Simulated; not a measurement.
# CaGa4: one candidate of a structure search, part 3 of 3

Where does this trial cell of CaGa4 go when cell and atoms are let free?

DFT PBE, scalar-relativistic, plane waves, PAW. The steps go on from the part before.

### 4 Full relaxation

The end of the coarse run is made exact in the group found at a tolerance of 0.06 Å and reduced to its primitive cell.

The input, input.yaml:

```yaml
crystal:
  lattice:
    - [5.6036609709, 0.0, 0.0]
    - [0.0, 5.6036609709, 0.0]
    - [0.0, 0.0, 5.6036609709]
  atoms:
    - { symbol: Ca, position: [0.5, 0.5, 0.5] }
    - { symbol: Ga, position: [0.0, 0.5, 0.5] }
    - { symbol: Ga, position: [0.5, 0.5, 0.0] }
    - { symbol: Ga, position: [0.5, 0.0, 0.5] }
    - { symbol: Ga, position: [0.0, 0.0, 0.0] }
basis:
  ecutwfc: 420
kpoints:
  mp_grid: { grid: [8, 8, 8] }
hamiltonian:
  xc: pbe
scf:
  occupations: { method: gaussian, width: 0.1 }
output:
  forces: true
  stress: true
  eigenvalues: true
relax:
  adjacent_minimum: "off"
  f_tol: 0.01
  max_steps: 80
  cell: { stress_tol: 0.05 }
```

Run with:

```console
$ dft run input.yaml --threads 1 --pin off --max-ram 2560MiB --backend cpu --events-out ev --progress --plain --runs-dir out
```

The log of the run:

```text
Warning: RAYON_NUM_THREADS=1 ignored (pool sized by the plan → 1); use --threads N
Engine: dft, aarch64-unknown-linux-gnu
Pseudopotentials: kind: paw
Pseudopotential: Ca, paw, valence charge 10, recommended cutoff 420 eV (normal), Ca.paw
Pseudopotential: Ga, paw, valence charge 13, recommended cutoff 420 eV (normal), Ga.paw
Functional definition: PBE
  parameter kappa = 0.804
  parameter beta = 0.06672455060314922
  exchange = pbe_x(kappa = kappa, mu = beta*pi^2/3)
  correlation = pbe_c(beta = beta)
Crystal: 5 atoms, lattice volume = 175.961 Å³
Basis set: ecut = 420 eV, 3407 PW (Γ), exchange–correlation on 80×80×80 points (8 copies of the dense FFT grid, shifted against one another)
Bands: 38, of which v1, the nominal top of the filled ones, is band 31 counted from 1 (30 counted from 0)
Symmetry: 48 space group operations
Space group: Pm-3m (ITA 221), of the structure as read, at distance tolerance 5.6e-5 Å
k-points: 35 of 512
Non-local potential: Ca, projectors of the file, l = 0: 3, l = 1: 2, l = 2: 2
Non-local potential: Ga, projectors of the file, l = 0: 2, l = 1: 2, l = 2: 3, l = 3: 1
PAW form: soft (Blöchl's): semilocal exchange-correlation on the pseudo side does not see the compensation charge
PAW one-centre angular grid: Ca, 110 points (default); XC on 64 Gauss nodes
PAW one-centre angular grid: Ga, 590 points (default); XC on 64 Gauss nodes
Initial density: superposition of atomic densities (neutral atoms: chi_scale 0, normalization atom), corrected by the library's trained network
Initial wavefunctions: pseudopotential atomic-orbital guess
Functional: x = pbe(κ = 0.804, μ = 0.2195149727645171), c = pbe(β = 0.06672455060314922)
SCF iter   1: F=—  HF=-16945.284849 eV  |F-HF|=—  |Δ(HF+E_count)|=         —  Δρ=2.64e-3  dr2=5.22e-2  ethr=1.77e-3  ⟨swp⟩=7.9  Hψ=5554  notcnv=0
preconditioner: auto → LDOS  [metal: Δε(μ)=0.018 eV  Ē_g=13.570 eV  σ=0.100 eV  W_gap=0.10  n_scr=32 (ndim 8)  ℏωp=20.6 eV  f_vac=0.011  D(μ)=2.91/eV (n_scr^D=18)  β→1.0]
SCF iter   2: F=—  HF=-16945.276216 eV  |F-HF|=—  |Δ(HF+E_count)|=   8.63e-3  Δρ=8.96e-4  dr2=1.75e-3  ethr=8.43e-5  ⟨swp⟩=2.0  Hψ=1876  notcnv=0  defer=9
SCF iter   3: F=—  HF=-16945.276430 eV  |F-HF|=—  |Δ(HF+E_count)|=   2.14e-4  Δρ=6.37e-4  dr2=6.41e-4  ethr=2.82e-6  ⟨swp⟩=2.6  Hψ=2297  notcnv=0  defer=9
SCF iter   4: F=—  HF=-16945.275989 eV  |F-HF|=—  |Δ(HF+E_count)|=   4.41e-4  Δρ=2.08e-4  dr2=7.34e-5  ethr=1.03e-6  ⟨swp⟩=2.0  Hψ=2231  notcnv=0  defer=9
SCF iter   5: F=—  HF=-16945.275918 eV  |F-HF|=—  |Δ(HF+E_count)|=   7.10e-5  Δρ=6.37e-5  dr2=8.70e-6  ethr=1.18e-7  ⟨swp⟩=2.0  Hψ=2334  notcnv=0  defer=9
SCF iter   6: F=—  HF=-16945.275916 eV  |F-HF|=—  |Δ(HF+E_count)|=   1.39e-6  Δρ=1.48e-5  dr2=4.54e-7  ethr=1.40e-8  ⟨swp⟩=2.0  Hψ=2232  notcnv=0  defer=9
SCF iter   7: F=-16945.275916 eV  HF=-16945.275916 eV  |F-HF|=6.74e-8  |Δ(HF+E_count)|=   1.03e-7  Δρ=5.24e-6  dr2=3.15e-8  ethr=1.61e-10  ⟨swp⟩=8.5  Hψ=5902  notcnv=0
SCF 1 converged in 7 iterations: F = -16945.275916 eV  dr2 = 3.15e-8
relax step   1: F+E_penalty+E_count = -16945.27591628 eV  Δ(F+E_penalty+E_count) = +0.000e0 eV  max|allowed force component| = 2.737e-29 eV/Å  Δτ_max = 0.0000 Å  P = -0.097 GPa  Ω = 175.961 Å³  (7 SCF iters, dr2 threshold 1.00e-7 eV, accepted)
Crystal: 5 atoms, lattice volume = 175.527 Å³
Initial density: handed on by an earlier stage of this run
Initial wavefunctions: those handed on with the density
iter 1 solved again at ethr=1.28e-7 eV; its pass at ethr=3.10e-3 eV (dr2=7.92e-5 eV) is discarded
SCF iter   1: F=—  HF=-16945.276222 eV  |F-HF|=—  |Δ(HF+E_count)|=         —  Δρ=1.02e-4  dr2=8.44e-5  ethr=1.28e-7  ⟨swp⟩=2.0  Hψ=5955  notcnv=0
preconditioner: auto → LDOS  [metal: Δε(μ)=0.005 eV  Ē_g=14.596 eV  σ=0.100 eV  W_gap=0.03  n_scr=32 (ndim 8)  ℏωp=21.7 eV  f_vac=0.011  D(μ)=2.94/eV (n_scr^D=18)  β→1.0]
SCF iter   2: F=—  HF=-16945.276171 eV  |F-HF|=—  |Δ(HF+E_count)|=   5.14e-5  Δρ=5.51e-5  dr2=3.77e-6  ethr=1.28e-7  ⟨swp⟩=3.0  Hψ=2434  notcnv=0
SCF iter   3: F=—  HF=-16945.276174 eV  |F-HF|=—  |Δ(HF+E_count)|=   3.31e-6  Δρ=5.10e-5  dr2=3.17e-6  ethr=6.08e-9  ⟨swp⟩=2.0  Hψ=2276  notcnv=0
SCF iter   4: F=—  HF=-16945.276171 eV  |F-HF|=—  |Δ(HF+E_count)|=   2.99e-6  Δρ=9.37e-6  dr2=1.72e-7  ethr=5.12e-9  ⟨swp⟩=2.0  Hψ=2276  notcnv=0
SCF iter   5: F=-16945.276171 eV  HF=-16945.276171 eV  |F-HF|=1.70e-9  |Δ(HF+E_count)|=   7.60e-8  Δρ=1.78e-6  dr2=4.70e-9  ethr=3.77e-11  ⟨swp⟩=5.3  Hψ=5514  notcnv=0
SCF 2 converged in 5 iterations: F = -16945.276171 eV  dr2 = 4.70e-9
relax step   2: F+E_penalty+E_count = -16945.27617097 eV  Δ(F+E_penalty+E_count) = -2.547e-4 eV  max|allowed force component| = 2.903e-29 eV/Å  Δτ_max = 0.0000 Å  P = -0.059 GPa  Ω = 175.527 Å³  energy of the carried Pulay correction = +4.360e-5 eV  (5 SCF iters, dr2 threshold 2.34e-8 eV, accepted)
Crystal: 5 atoms, lattice volume = 174.848 Å³
iter 1 solved again at ethr=3.14e-7 eV; its pass at ethr=3.10e-3 eV (dr2=1.95e-4 eV) is discarded
SCF iter   1: F=—  HF=-16945.276450 eV  |F-HF|=—  |Δ(HF+E_count)|=         —  Δρ=1.59e-4  dr2=2.07e-4  ethr=3.14e-7  ⟨swp⟩=2.0  Hψ=5954  notcnv=0
preconditioner: auto → LDOS  [metal: Δε(μ)=0.006 eV  Ē_g=14.598 eV  σ=0.100 eV  W_gap=0.03  n_scr=32 (ndim 8)  ℏωp=21.8 eV  f_vac=0.011  D(μ)=2.93/eV (n_scr^D=18)  β→1.0]
SCF iter   2: F=—  HF=-16945.276399 eV  |F-HF|=—  |Δ(HF+E_count)|=   5.09e-5  Δρ=8.02e-5  dr2=8.25e-6  ethr=3.14e-7  ⟨swp⟩=2.3  Hψ=1898  notcnv=0
SCF iter   3: F=—  HF=-16945.276371 eV  |F-HF|=—  |Δ(HF+E_count)|=   2.78e-5  Δρ=7.45e-5  dr2=6.88e-6  ethr=1.33e-8  ⟨swp⟩=2.0  Hψ=2339  notcnv=0
SCF iter   4: F=—  HF=-16945.276364 eV  |F-HF|=—  |Δ(HF+E_count)|=   6.39e-6  Δρ=1.58e-5  dr2=4.55e-7  ethr=1.11e-8  ⟨swp⟩=2.0  Hψ=2278  notcnv=0
SCF iter   5: F=—  HF=-16945.276364 eV  |F-HF|=—  |Δ(HF+E_count)|=   2.15e-7  Δρ=2.84e-6  dr2=1.16e-8  ethr=7.34e-10  ⟨swp⟩=2.0  Hψ=2424  notcnv=0
SCF iter   6: F=-16945.276364 eV  HF=-16945.276364 eV  |F-HF|=1.58e-9  |Δ(HF+E_count)|=  5.60e-10  Δρ=8.19e-7  dr2=8.65e-10  ethr=1.41e-11  ⟨swp⟩=4.0  Hψ=4553  notcnv=0
SCF 3 converged in 6 iterations: F = -16945.276364 eV  dr2 = 8.65e-10
relax step   3: F+E_penalty+E_count = -16945.27636416 eV  Δ(F+E_penalty+E_count) = -1.932e-4 eV  max|allowed force component| = 5.838e-29 eV/Å  Δτ_max = 0.0000 Å  P = +0.001 GPa  Ω = 174.848 Å³  energy of the carried Pulay correction = +1.122e-4 eV  (6 SCF iters, dr2 threshold 8.76e-9 eV, accepted)
Initial wavefunctions: pseudopotential atomic-orbital guess (no wavefunctions were taken with the density)
iter 1 solved again at ethr=1.40e-6 eV; its pass at ethr=3.10e-3 eV (dr2=8.71e-4 eV) is discarded
SCF iter   1: F=—  HF=-16945.276278 eV  |F-HF|=—  |Δ(HF+E_count)|=         —  Δρ=5.47e-6  dr2=1.78e-8  ethr=1.40e-6  ⟨swp⟩=2.7  Hψ=8440  notcnv=0
eigensolver tolerance schedule: the retry pair's looser diagonalisation over-reported the residual by 48988.87 of it (diagonalisation noise at an unbounded share of the residual, at the tolerance the schedule requests for it); recorded, not acted on — ethr = c·dr2/N_el stays at c = 1.0e-1
preconditioner: auto → LDOS  [metal: Δε(μ)=0.008 eV  Ē_g=14.601 eV  σ=0.100 eV  W_gap=0.05  n_scr=32 (ndim 8)  ℏωp=21.8 eV  f_vac=0.011  D(μ)=2.93/eV (n_scr^D=18)  β→1.0]
SCF iter   2: F=—  HF=-16945.276246 eV  |F-HF|=—  |Δ(HF+E_count)|=   3.20e-5  Δρ=5.27e-6  dr2=2.64e-8  ethr=2.87e-11  ⟨swp⟩=3.3  Hψ=3348  notcnv=0
SCF iter   3: F=—  HF=-16945.276246 eV  |F-HF|=—  |Δ(HF+E_count)|=   3.14e-8  Δρ=2.40e-6  dr2=5.54e-9  ethr=2.87e-11  ⟨swp⟩=2.0  Hψ=2279  notcnv=0
SCF iter   4: F=—  HF=-16945.276246 eV  |F-HF|=—  |Δ(HF+E_count)|=   6.41e-9  Δρ=5.45e-7  dr2=2.78e-10  ethr=8.94e-12  ⟨swp⟩=2.0  Hψ=2173  notcnv=0
SCF iter   5: F=-16945.276246 eV  HF=-16945.276246 eV  |F-HF|=7.28e-12  |Δ(HF+E_count)|=  2.44e-10  Δρ=8.02e-8  dr2=6.30e-12  ethr=1.00e-12  ⟨swp⟩=3.0  Hψ=5325  notcnv=0
SCF 4 converged in 5 iterations: F = -16945.276246 eV  dr2 = 6.30e-12
relax step   4: F+E_penalty+E_count = -16945.27624599 eV  Δ(F+E_penalty+E_count) = +1.182e-4 eV  max|allowed force component| = 5.501e-29 eV/Å  Δτ_max = 0.0000 Å  P = +0.001 GPa  Ω = 174.848 Å³  stress off target by 1.08e-3 GPa  SCF on the basis re-selected at this cell (its energy is not comparable with the rows above)  (5 SCF iters)
basis re-selected at this cell: Δ(F+E_penalty+E_count) = +1.182e-4 eV, ΔP = +0.000 GPa vs the last step (what re-selecting the basis moved, of the pressure what is left beyond the Pulay correction that the steps carried, after the strain that the cell walked since its last selection, with what the two solves' SCF thresholds leave and, on support functions, any second-order correction that the steps lacked; it is no measure of the basis error at this ecutwfc). This SCF's stress stands 1.08e-3 GPa from its target on what of the cell is left free (relax.cell.stress_tol is 5.00e-2 GPa) and its largest allowed force component is 5.50e-29 eV/Å (relax.f_tol is 1.00e-2 eV/Å): within both
SCF converged after 5 iterations
Free energy (F): -16945.276246 eV
Harris-Foulkes:  -16945.276246 eV  (|F-HF|=7.28e-12)
Internal energy: -16945.261598 eV  (E = F + TS)
E sigma→0 (E₀):  -16945.268922 eV
Entropy (-TS):   -0.014648 eV (-2.930 meV/atom)
Fermi energy:    3.838658 eV
--- Per-component energies (eV) ---
  E_band       = -613.789761
  E_kinetic    = 729.432459
  E_local      = -9975.107472  (includes V_loc(G=0)·N_el)
  E_nonlocal   = 1744.975337
  E_hartree    = 4475.761626
  E_xc         = -409.930596
  E_vxc        = -396.029036  (∫ρ·V_xc dr)
  E_paw        = -8789.638171  (= ΣΔE_a)
  E_vpaw       = -1668.583622  (= ΣTr[D̂ρ^β])
  E_aug_tail   = -0.000470  (compensation charges beyond the density's cutoff)
  E_ewald      = -4720.754311
  E_smearing   = -0.014648  (= −TS)
  E_closure    = -0.000000  (closes the sum)
  Σ components = -16945.276246   (vs F -16945.276246, Δ=0.00e0)
--- Forces (eV/Å), atoms counted from 1 ---
  atom   1  Ca     0.00000000    -0.00000000     0.00000000
  atom   2  Ga    -0.00000000    -0.00000000     0.00000000
  atom   3  Ga    -0.00000000     0.00000000     0.00000000
  atom   4  Ga    -0.00000000     0.00000000    -0.00000000
  atom   5  Ga    -0.00000000    -0.00000000    -0.00000000
  max |Σ_I F_I| component: 3.31e-29 eV/Å
--- Stress (GPa, compression-positive) ---
        0.001076       0.000000      -0.000000
        0.000000       0.001076      -0.000000
       -0.000000      -0.000000       0.001076
  P = ⅓ Tr σ = 0.0011 GPa (0.011 kbar)
--- Band table (eV; the first three rows and the last of 35) ---
  k-point 0: bands = ["-36.8036", "-17.9255", "-17.9255", "-17.9255", "-11.0848", "-11.0848", "-11.0848", "-11.0846", "-11.0846", "-11.0727", "-11.0638", "-11.0638", "-11.0436", "-11.0436", "-11.0436", "-11.0069", "-11.0069", "-11.0069", "-10.9976", "-10.9976", "-10.9902", "-10.9902", "-10.9902", "-10.9811", "-3.2668", "-0.8099", "-0.8099", "-0.2279", "2.9760", "2.9760", "2.9760", "6.3155", "6.3155", "6.3155", "6.4252", "6.4252", "6.4252", "6.5882"]
  k-point 1: bands = ["-36.8035", "-17.9278", "-17.9255", "-17.9255", "-11.0847", "-11.0844", "-11.0844", "-11.0843", "-11.0842", "-11.0714", "-11.0640", "-11.0609", "-11.0437", "-11.0421", "-11.0421", "-11.0081", "-11.0081", "-11.0069", "-10.9976", "-10.9970", "-10.9906", "-10.9906", "-10.9903", "-10.9816", "-3.1993", "-0.9000", "-0.8004", "-0.2755", "3.0356", "3.0356", "3.1514", "5.7366", "5.7366", "6.0111", "6.1925", "6.3913", "6.3913", "6.6020"]
  k-point 2: bands = ["-36.8035", "-17.9333", "-17.9257", "-17.9257", "-11.0845", "-11.0837", "-11.0835", "-11.0835", "-11.0834", "-11.0703", "-11.0645", "-11.0518", "-11.0438", "-11.0379", "-11.0379", "-11.0117", "-11.0117", "-11.0069", "-10.9977", "-10.9955", "-10.9915", "-10.9915", "-10.9904", "-10.9831", "-3.0020", "-1.2303", "-0.7770", "-0.2662", "3.2135", "3.2135", "3.5270", "5.0433", "5.0433", "5.5029", "5.7762", "6.5161", "6.5161", "6.6365"]
  k-point 34: bands = ["-36.8030", "-17.9416", "-17.9416", "-17.9416", "-11.0841", "-11.0841", "-11.0841", "-11.0825", "-11.0825", "-11.0367", "-11.0367", "-11.0367", "-11.0253", "-11.0253", "-11.0253", "-11.0240", "-11.0240", "-11.0240", "-11.0010", "-10.9883", "-10.9883", "-10.9881", "-10.9881", "-10.9881", "-1.1385", "-1.1385", "-1.1385", "-0.8432", "1.7434", "2.2691", "2.2691", "2.2691", "4.6030", "4.6030", "7.1934", "7.1934", "7.1934", "8.3578"]
--- Relaxed structure (3 steps of the walk, 3 accepted, 1 SCFs on fresh bases) ---
  F+E_penalty+E_count = -16945.27624599 eV   max|allowed force component| = 5.501e-29 eV/Å   (the final SCF, on the basis selected at the relaxed cell)
  cell:  # Å, volume = 174.8479 Å³
    - [5.591823505353915, -1.0472244072605595e-33, -2.9691419975969883e-34]
    - [-1.0472244072605595e-33, 5.591823505353915, 8.024708101613482e-36]
    - [-2.9691419975969883e-34, 8.024708101613482e-36, 5.591823505353915]
  atoms:
    - { symbol: Ca, position: [0.5000000000000001, 0.5000000000000001, 0.5000000000000001] }
    - { symbol: Ga, position: [-3.4011125820763552e-37, 0.5000000000000001, 0.5000000000000001] }
    - { symbol: Ga, position: [0.5000000000000001, 0.5000000000000001, 4.475148091760509e-39] }
    - { symbol: Ga, position: [0.5000000000000001, 1.7397138197269554e-37, 0.5000000000000001] }
    - { symbol: Ga, position: [2.864094806189291e-37, -1.896344008627434e-37, -1.1187870073095725e-39] }
```

Run time: 60 s. Hardware: 1 thread of Arm Neoverse V1, shared host; peak memory 0.5 GiB.

Relaxation path:

```
step  E - E(step 1) (eV/cell)  largest force component (eV/Å)  pressure (GPa)  volume (Å³)
   1                   0.0000                          0.0000           -0.10       175.96
   2                  -0.0003                          0.0000           -0.06       175.53
   3                  -0.0004                          0.0000            0.00       174.85
   4                  -0.0003                          0.0000            0.00       174.85
```

Step 1 is the start. Step 4 repeats the geometry before it on a plane-wave basis chosen anew for that cell, so its energy need not be comparable with the rows above.

|  | before | after | change |
| --- | --- | --- | --- |
| a (Å) | 5.604 | 5.592 | -0.2 % |
| b (Å) | 5.604 | 5.592 | -0.2 % |
| c (Å) | 5.604 | 5.592 | -0.2 % |
| volume (Å³/atom) | 35.19 | 34.97 | -0.6 % |
| shortest distance (Å) | 2.802 | 2.796 | -0.2 % |
| space group (0.01 Å) | Pm-3m | Pm-3m | same |

The run keeps the 48 symmetry operations of the start, so it could not have lowered the symmetry.

### 5 Changing settings: xc lda, mixing.algorithm anderson, mixing.beta 0.5

The input, input.yaml:

```yaml
crystal:
  lattice:
    - [5.5918235054, 0.0, 0.0]
    - [0.0, 5.5918235054, 0.0]
    - [0.0, 0.0, 5.5918235054]
  atoms:
    - { symbol: Ca, position: [0.5, 0.5, 0.5] }
    - { symbol: Ga, position: [0.0, 0.5, 0.5] }
    - { symbol: Ga, position: [0.5, 0.5, 0.0] }
    - { symbol: Ga, position: [0.5, 0.0, 0.5] }
    - { symbol: Ga, position: [0.0, 0.0, 0.0] }
basis:
  ecutwfc: 420
kpoints:
  mp_grid: { grid: [8, 8, 8] }
hamiltonian:
  xc: lda
scf:
  occupations: { method: gaussian, width: 0.1 }
  mixing: { algorithm: anderson, beta: 0.5 }
output:
  forces: true
  eigenvalues: true
  stress: true
```

Run with:

```console
$ dft run input.yaml --threads 1 --pin off --max-ram 2560MiB --backend cpu --events-out ev --progress --plain --runs-dir out
```

The log of the run (excerpt; [...] marks lines left out):

```text
Warning: RAYON_NUM_THREADS=1 ignored (pool sized by the plan → 1); use --threads N
[...]
[... 3 set-up lines as earlier in the session ...]
Functional definition: SPW92
[...]
Crystal: 5 atoms, lattice volume = 174.848 Å³
Basis set: ecut = 420 eV, 3407 PW (Γ)
[...]
  atom   2  Ga     0.00000000    -0.00000000     0.00000000
  atom   3  Ga    -0.00000000    -0.00000000     0.00000000
  atom   4  Ga    -0.00000000    -0.00000000    -0.00000000
  atom   5  Ga    -0.00000000     0.00000000     0.00000000
[...]
--- Stress (GPa, compression-positive) ---
       -2.170544      -0.000000       0.000000
        0.000000      -2.170544       0.000000
       -0.000000       0.000000      -2.170544
  P = ⅓ Tr σ = -2.1705 GPa (-21.705 kbar)
--- Band table (eV; the first three rows and the last of 35) ---
[...]
```

It took 14 s on 1 thread of Arm Neoverse V1, shared host; peak memory 0.45 GiB.

| run | ending | energy change | pressure (GPa) | gap (eV) | force (eV/Å) | cycles | time |
| --- | --- | --- | --- | --- | --- | --- | --- |
| step 4 | converged | - | 0.0 | 0.00 | 0.00 | - | 60 s |
| variant | converged | not comparable | -2.2 | 0.00 | 0.00 | 7 | 14 s |

Total energies don't compare across a change of functional; the pressure goes from 0.0 to -2.2 GPa. At this fixed cell a lower pressure means that this functional prefers a smaller volume than the reference.

### 6 What came out

What follows sums up all 3 parts. Changes of volume or cell count from the first structure of part 1.

| quantity | value |
| --- | --- |
| symmetry at the end (tolerance 0.05 Å) | space group Pm-3m (No. 221) |
| conventional cell | a = 5.592 Å, b = 5.592 Å, c = 5.592 Å, α = 90.00°, β = 90.00°, γ = 90.00° |
| volume | 34.97 Å³/atom |
| energy over the elements | +0.73 eV/atom |
| gap on the mesh | none (metal) |

What this shows: The space group Pm-3m (No. 221) is kept, and the volume per atom grows by 99.5 % from the first guess. The formation energy is positive, so the separate elements lie lower. No finished test with a distortion of lower symmetry is shown, so the end may be a saddle point.
